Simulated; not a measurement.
**Molecular dynamics of Al$_{2}$O$_{3}$**

input.yaml

```yaml
crystal:
  lattice:
    - [-2.402514, -1.387092, 8.744169]
    - [2.402514, -1.387092, 8.744169]
    - [0.0, 2.774184, 8.744169]
  atoms:
    - { symbol: Al, position: [0.06391139, 0.16406853, 0.02054366] }
    - { symbol: Al, position: [0.1287724, 0.19814776, 0.22303342] }
    - { symbol: Al, position: [0.28575235, 0.40490943, 0.29531058] }
    - { symbol: Al, position: [0.38805227, 0.46393687, 0.45598604] }
    - { symbol: O, position: [0.89041294, 0.33948702, 0.65262119] }
    - { symbol: O, position: [0.10430018, 0.91670744, 0.61283216] }
    - { symbol: O, position: [0.24767317, 0.66452981, 0.96961587] }
    - { symbol: O, position: [0.59866814, 0.9463383, 0.33932841] }
    - { symbol: O, position: [0.75451823, 0.63982597, 0.23340256] }
    - { symbol: O, position: [0.48502664, 0.24127075, 0.93032613] }
    - { symbol: Al, position: [0.49423807, 0.60825148, 0.6401072] }
    - { symbol: Al, position: [0.68895653, 0.66576861, 0.67198843] }
    - { symbol: Al, position: [0.78415194, 0.84993389, 0.86399311] }
    - { symbol: Al, position: [0.85825621, 0.97682011, 0.95874162] }
    - { symbol: O, position: [0.33814266, 0.9014389, 0.14056053] }
    - { symbol: O, position: [0.72002954, 0.43275207, -0.00866791] }
    - { symbol: O, position: [0.79398101, 0.18097695, 0.41282718] }
    - { symbol: O, position: [0.12933054, 0.43630457, 0.84927759] }
    - { symbol: O, position: [0.43790051, 0.07965509, 0.64044722] }
    - { symbol: O, position: [0.08186781, 0.67850777, 0.37664716] }
basis:
  ecutwfc: 420.0
kpoints:
  mp_grid: { grid: [4, 4, 4] }
hamiltonian:
  xc: pbesol
  pseudopotentials: { kind: paw, paw: { folder: soft_1 } }
scf:
  occupations: { method: fermi_dirac, width: 0.24 }
  lower_state_search: "off"
md:
  timestep: 1.5
  n_steps: 90
  ensemble: npt_langevin
  temperature: 1960.0
  initial_velocities: maxwell_boltzmann
  seed: 408422
  friction: 0.05
  pressure: 0.0
  fix_cell: []
```

Run as:

```bash
$ dft run input.yaml --threads 2 --pin off --max-ram 5120MiB --backend cpu --events-out ev --progress --plain --runs-dir out
```

It goes on from the last frame of an earlier run, with new velocities.

Output, in part (step lines):

```
md step     0: t =     0.00 fs  T =  1862.0 K  F+E_penalty+E_count = -10952.15393714 eV  E_kin = 4.813642 eV  conserved = -10948.21247133 eV  P_inst = 10.1257 GPa  V = 174.8401 Å³  selection 1  (9 SCF iters)
md step     1: t =     1.50 fs  T =  2009.7 K  F+E_penalty+E_count = -10952.41450991 eV  E_kin = 5.195371 eV  conserved = -10948.21389725 eV  P_inst = 9.9489 GPa  V = 174.8382 Å³  selection 1  (8 SCF iters)
md step     2: t =     3.00 fs  T =  2021.2 K  F+E_penalty+E_count = -10952.62271416 eV  E_kin = 5.225183 eV  conserved = -10948.21477188 eV  P_inst = 9.7829 GPa  V = 174.7510 Å³  selection 1  (8 SCF iters)
md step     3: t =     4.50 fs  T =  1990.9 K  F+E_penalty+E_count = -10952.69317176 eV  E_kin = 5.146938 eV  conserved = -10948.21705570 eV  P_inst = 9.9519 GPa  V = 174.5663 Å³  selection 1  (8 SCF iters)
md step     4: t =     6.00 fs  T =  1950.0 K  F+E_penalty+E_count = -10952.65313632 eV  E_kin = 5.041266 eV  conserved = -10948.21797307 eV  P_inst = 10.2551 GPa  V = 174.4198 Å³  selection 1  (8 SCF iters)
md step     5: t =     7.50 fs  T =  1976.3 K  F+E_penalty+E_count = -10952.64096725 eV  E_kin = 5.109164 eV  conserved = -10948.21351289 eV  P_inst = 10.5375 GPa  V = 174.3143 Å³  selection 1  (8 SCF iters)
md step     6: t =     9.00 fs  T =  1852.8 K  F+E_penalty+E_count = -10952.71005305 eV  E_kin = 4.789836 eV  conserved = -10948.21178042 eV  P_inst = 10.4247 GPa  V = 174.2194 Å³  selection 1  (7 SCF iters)
md step     7: t =    10.50 fs  T =  2137.1 K  F+E_penalty+E_count = -10952.78073771 eV  E_kin = 5.524832 eV  conserved = -10948.21606579 eV  P_inst = 10.9584 GPa  V = 174.1657 Å³  selection 1  (7 SCF iters)
[... lines left out ...]
```

The steps, from the saved trajectory:

```json
{"time (fs)": "0.0", "T (K)": "1862", "potential energy less start (eV)": "0.000", "conserved less start (meV/atom)": "0.00", "P (GPa)": "10.1", "volume (Å³)": "174.8"}
{"time (fs)": "4.5", "T (K)": "1991", "potential energy less start (eV)": "-0.539", "conserved less start (meV/atom)": "-0.23", "P (GPa)": "10.0", "volume (Å³)": "174.6"}
{"time (fs)": "9.0", "T (K)": "1853", "potential energy less start (eV)": "-0.556", "conserved less start (meV/atom)": "0.03", "P (GPa)": "10.4", "volume (Å³)": "174.2"}
{"time (fs)": "13.5", "T (K)": "2321", "potential energy less start (eV)": "-0.466", "conserved less start (meV/atom)": "-0.62", "P (GPa)": "11.9", "volume (Å³)": "174.3"}
{"time (fs)": "18.0", "T (K)": "1764", "potential energy less start (eV)": "-0.173", "conserved less start (meV/atom)": "0.23", "P (GPa)": "11.0", "volume (Å³)": "175.0"}
{"time (fs)": "22.5", "T (K)": "1621", "potential energy less start (eV)": "-0.351", "conserved less start (meV/atom)": "0.07", "P (GPa)": "9.0", "volume (Å³)": "175.7"}
{"time (fs)": "27.0", "T (K)": "2224", "potential energy less start (eV)": "-0.680", "conserved less start (meV/atom)": "-0.41", "P (GPa)": "7.3", "volume (Å³)": "176.5"}
{"time (fs)": "31.5", "T (K)": "2208", "potential energy less start (eV)": "-0.339", "conserved less start (meV/atom)": "0.11", "P (GPa)": "5.7", "volume (Å³)": "177.6"}
{"time (fs)": "36.0", "T (K)": "2353", "potential energy less start (eV)": "-0.282", "conserved less start (meV/atom)": "-0.20", "P (GPa)": "4.5", "volume (Å³)": "178.8"}
{"time (fs)": "40.5", "T (K)": "2920", "potential energy less start (eV)": "-0.579", "conserved less start (meV/atom)": "-1.00", "P (GPa)": "4.5", "volume (Å³)": "179.6"}
{"time (fs)": "45.0", "T (K)": "1959", "potential energy less start (eV)": "-0.136", "conserved less start (meV/atom)": "-0.06", "P (GPa)": "3.0", "volume (Å³)": "180.1"}
{"time (fs)": "49.5", "T (K)": "2192", "potential energy less start (eV)": "-0.323", "conserved less start (meV/atom)": "-0.09", "P (GPa)": "1.9", "volume (Å³)": "180.6"}
{"time (fs)": "54.0", "T (K)": "2469", "potential energy less start (eV)": "-1.037", "conserved less start (meV/atom)": "-0.24", "P (GPa)": "1.1", "volume (Å³)": "180.7"}
{"time (fs)": "58.5", "T (K)": "2295", "potential energy less start (eV)": "-1.123", "conserved less start (meV/atom)": "-0.20", "P (GPa)": "2.5", "volume (Å³)": "180.4"}
{"time (fs)": "63.0", "T (K)": "2385", "potential energy less start (eV)": "-0.413", "conserved less start (meV/atom)": "-0.13", "P (GPa)": "5.2", "volume (Å³)": "180.3"}
{"time (fs)": "67.5", "T (K)": "1796", "potential energy less start (eV)": "0.592", "conserved less start (meV/atom)": "0.32", "P (GPa)": "7.6", "volume (Å³)": "179.7"}
{"time (fs)": "72.0", "T (K)": "2347", "potential energy less start (eV)": "0.685", "conserved less start (meV/atom)": "-0.74", "P (GPa)": "8.8", "volume (Å³)": "179.7"}
{"time (fs)": "76.5", "T (K)": "2214", "potential energy less start (eV)": "0.929", "conserved less start (meV/atom)": "-0.51", "P (GPa)": "8.3", "volume (Å³)": "180.0"}
{"time (fs)": "81.0", "T (K)": "2207", "potential energy less start (eV)": "1.132", "conserved less start (meV/atom)": "-0.27", "P (GPa)": "6.8", "volume (Å³)": "180.4"}
{"time (fs)": "85.5", "T (K)": "2207", "potential energy less start (eV)": "0.655", "conserved less start (meV/atom)": "-0.76", "P (GPa)": "3.1", "volume (Å³)": "181.1"}
{"time (fs)": "90.0", "T (K)": "2388", "potential energy less start (eV)": "0.405", "conserved less start (meV/atom)": "-0.86", "P (GPa)": "1.6", "volume (Å³)": "181.5"}
{"time (fs)": "94.5", "T (K)": "2024", "potential energy less start (eV)": "0.447", "conserved less start (meV/atom)": "-0.12", "P (GPa)": "1.1", "volume (Å³)": "181.8"}
{"time (fs)": "99.0", "T (K)": "2110", "potential energy less start (eV)": "-0.121", "conserved less start (meV/atom)": "-0.58", "P (GPa)": "1.1", "volume (Å³)": "181.6"}
{"time (fs)": "103.5", "T (K)": "2459", "potential energy less start (eV)": "-0.149", "conserved less start (meV/atom)": "-0.67", "P (GPa)": "2.3", "volume (Å³)": "181.6"}
{"time (fs)": "108.0", "T (K)": "2018", "potential energy less start (eV)": "0.354", "conserved less start (meV/atom)": "-0.28", "P (GPa)": "2.6", "volume (Å³)": "181.6"}
{"time (fs)": "112.5", "T (K)": "1659", "potential energy less start (eV)": "0.416", "conserved less start (meV/atom)": "0.04", "P (GPa)": "1.4", "volume (Å³)": "181.8"}
{"time (fs)": "117.0", "T (K)": "1765", "potential energy less start (eV)": "0.152", "conserved less start (meV/atom)": "0.13", "P (GPa)": "0.4", "volume (Å³)": "182.0"}
{"time (fs)": "121.5", "T (K)": "2233", "potential energy less start (eV)": "-0.033", "conserved less start (meV/atom)": "-0.63", "P (GPa)": "1.4", "volume (Å³)": "182.4"}
{"time (fs)": "126.0", "T (K)": "1667", "potential energy less start (eV)": "0.432", "conserved less start (meV/atom)": "-0.34", "P (GPa)": "2.4", "volume (Å³)": "182.8"}
{"time (fs)": "130.5", "T (K)": "1924", "potential energy less start (eV)": "1.024", "conserved less start (meV/atom)": "0.16", "P (GPa)": "3.0", "volume (Å³)": "183.5"}
{"time (fs)": "135.0", "T (K)": "1836", "potential energy less start (eV)": "0.922", "conserved less start (meV/atom)": "-0.18", "P (GPa)": "0.9", "volume (Å³)": "184.3"}
```

All steps were run. The conserved energy stayed within 1.1 meV per atom of its start (net change -0.18 meV per atom), so the integration is sound. A run of 0.14 ps of so small a system gives no equilibrium averages. Limits of this set-up: PAW files made for another functional. The cell's volume went from 175 to 184 Å³.

Mean squared displacements from the first frame to the last, about the centre of mass, the cell's change included: Al 0.21 Å², O 0.13 Å².

Last frame:

```xyz
20
Lattice="-2.3728 -1.2802 8.8680 2.4462 -1.1762 8.9047 0.1268 3.0637 8.9827" Properties=species:S:1:pos:R:3
Al 0.411 0.240 2.199
Al 0.503 0.242 4.949
Al 0.414 0.614 8.983
Al 0.743 0.521 11.992
O -1.183 0.785 17.367
O 2.269 0.859 15.173
O 1.040 1.837 17.011
O 0.938 -0.681 17.285
O -0.305 -1.015 14.806
O -0.400 1.982 14.917
Al 0.533 0.690 15.558
Al 0.316 0.816 18.670
Al 0.749 0.743 22.620
Al 0.396 0.925 25.445
O 1.607 -0.794 12.910
O -0.301 -0.735 10.469
O -0.890 0.411 12.548
O 1.324 2.041 12.824
O -0.478 2.103 10.214
O 1.847 0.667 10.517
```

Time of the run: 27 min on 2 threads of Arm Neoverse V1 (shared host), peak memory 0.99 GiB.
